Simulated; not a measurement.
# ZnIn15O24: the cost of one run

All numbers below are computed with an electronic-structure code (DFT PBE, scalar-relativistic, plane waves, PAW).

3 further runs of the same task are left out: 3 set aside as unsound or not needed.

### 1 The system as given

The cell holds 40 atoms (In15O24Zn): a = 8.102 Å, b = 8.102 Å, c = 8.102 Å, α = 86.97°, β = 86.97°, γ = 86.97°.

The coordinates of this cell stand in the input of its own run.

The host was relaxed before at PBE: a = 5.575 Å, b = 5.575 Å, c = 14.757 Å, α = 90.00°, β = 90.00°, γ = 120.00° (conventional cell), 13.241 Å³/atom.

Places, in fractions of the supercell: Zn in place of In at (0.643, 0.643, 0.643). The start keeps the symmetry of the ideal site.

Earlier runs gave the host's free energy in this supercell, -103185.851 eV, its gap, 0.96 eV, and ε0 = 14.16.

### 2 Charge 0, atoms relaxed

Contents of input.yaml:

```yaml
crystal:
  lattice:
    - [-5.5752353369, -3.2188636226, 4.9190313828]
    - [5.5752353369, -3.2188636226, 4.9190313828]
    - [0.0, 6.4377272451, 4.9190313828]
  atoms:
    - { symbol: Zn, position: [0.6427970984, 0.6427970984, 0.6427970984], spin: 0.143 }
    - { symbol: In, position: [0.1427970984, 0.1427970984, 0.6427970984] }
    - { symbol: In, position: [0.1427970984, 0.6427970984, 0.1427970984] }
    - { symbol: In, position: [0.6427970984, 0.1427970984, 0.1427970984] }
    - { symbol: In, position: [0.8572029016, 0.8572029016, 0.8572029016] }
    - { symbol: In, position: [0.3572029016, 0.3572029016, 0.8572029016] }
    - { symbol: In, position: [0.3572029016, 0.8572029016, 0.3572029016] }
    - { symbol: In, position: [0.8572029016, 0.3572029016, 0.3572029016] }
    - { symbol: In, position: [0.3572029016, 0.3572029016, 0.3572029016] }
    - { symbol: In, position: [0.8572029016, 0.8572029016, 0.3572029016] }
    - { symbol: In, position: [0.8572029016, 0.3572029016, 0.8572029016] }
    - { symbol: In, position: [0.3572029016, 0.8572029016, 0.8572029016] }
    - { symbol: In, position: [0.1427970984, 0.1427970984, 0.1427970984] }
    - { symbol: In, position: [0.6427970984, 0.6427970984, 0.1427970984] }
    - { symbol: In, position: [0.6427970984, 0.1427970984, 0.6427970984] }
    - { symbol: In, position: [0.1427970984, 0.6427970984, 0.6427970984] }
    - { symbol: O, position: [0.601716399, 0.25, 0.398283601] }
    - { symbol: O, position: [0.101716399, 0.75, 0.398283601] }
    - { symbol: O, position: [0.101716399, 0.25, 0.898283601] }
    - { symbol: O, position: [0.601716399, 0.75, 0.898283601], spin: 0.143 }
    - { symbol: O, position: [0.25, 0.398283601, 0.601716399] }
    - { symbol: O, position: [0.75, 0.898283601, 0.601716399], spin: 0.143 }
    - { symbol: O, position: [0.75, 0.398283601, 0.101716399] }
    - { symbol: O, position: [0.25, 0.898283601, 0.101716399] }
    - { symbol: O, position: [0.398283601, 0.601716399, 0.25] }
    - { symbol: O, position: [0.898283601, 0.101716399, 0.25] }
    - { symbol: O, position: [0.898283601, 0.601716399, 0.75], spin: 0.143 }
    - { symbol: O, position: [0.398283601, 0.101716399, 0.75] }
    - { symbol: O, position: [0.398283601, 0.75, 0.601716399], spin: 0.143 }
    - { symbol: O, position: [0.898283601, 0.25, 0.601716399] }
    - { symbol: O, position: [0.898283601, 0.75, 0.101716399] }
    - { symbol: O, position: [0.398283601, 0.25, 0.101716399] }
    - { symbol: O, position: [0.601716399, 0.398283601, 0.75], spin: 0.143 }
    - { symbol: O, position: [0.101716399, 0.898283601, 0.75] }
    - { symbol: O, position: [0.101716399, 0.398283601, 0.25] }
    - { symbol: O, position: [0.601716399, 0.898283601, 0.25] }
    - { symbol: O, position: [0.75, 0.601716399, 0.398283601], spin: 0.143 }
    - { symbol: O, position: [0.25, 0.101716399, 0.398283601] }
    - { symbol: O, position: [0.25, 0.601716399, 0.898283601] }
    - { symbol: O, position: [0.75, 0.101716399, 0.898283601] }
  host:
    lattice:
      - [2.7876176685, 1.6094318113, 4.9190313828]
      - [-2.7876176685, 1.6094318113, 4.9190313828]
      - [0.0, -3.2188636226, 4.9190313828]
    atoms:
      - { symbol: In, position: [0.6427970984, 0.6427970984, 0.6427970984] }
      - { symbol: In, position: [0.8572029016, 0.8572029016, 0.8572029016] }
      - { symbol: In, position: [0.3572029016, 0.3572029016, 0.3572029016] }
      - { symbol: In, position: [0.1427970984, 0.1427970984, 0.1427970984] }
      - { symbol: O, position: [0.0465672021, 0.75, 0.4534327979] }
      - { symbol: O, position: [0.75, 0.4534327979, 0.0465672021] }
      - { symbol: O, position: [0.4534327979, 0.0465672021, 0.75] }
      - { symbol: O, position: [0.9534327979, 0.25, 0.5465672021] }
      - { symbol: O, position: [0.5465672021, 0.9534327979, 0.25] }
      - { symbol: O, position: [0.25, 0.5465672021, 0.9534327979] }
basis:
  ecutwfc: 420
  xc_grid: 2
kpoints:
  mp_grid: { grid: [2, 2, 2], shift: [0.5, 0.5, 0.5] }
hamiltonian:
  xc: pbe
scf:
  occupations: { method: gaussian, width: 0.02 }
  lower_state_search: "off"
output:
  forces: true
  stress: false
  eigenvalues: true
  populations: true
  charged_corrections:
    defect_position: [0.6427971, 0.6427971, 0.6427971]
    epsilon: [[12.976, 0.0, 0.0], [0.0, 12.976, 0.0], [0.0, 0.0, 16.5153]]
  write_density: true
  write_potential: true
  elf: true
  volumetric_format: npy
magnetization:
  spin_polarized: true
relax:
  adjacent_minimum: "off"
  f_tol: 0.03
  max_steps: 40
```

Started as:

```console
$ dft run input.yaml --threads 8 --pin off --max-ram 16384MiB --backend cpu --events-out ev --progress --plain --runs-dir out
```

What time and memory should one allow on 8 threads of Arm Neoverse V2, shared host?

About 89 s, with a peak of 2.5 GiB.
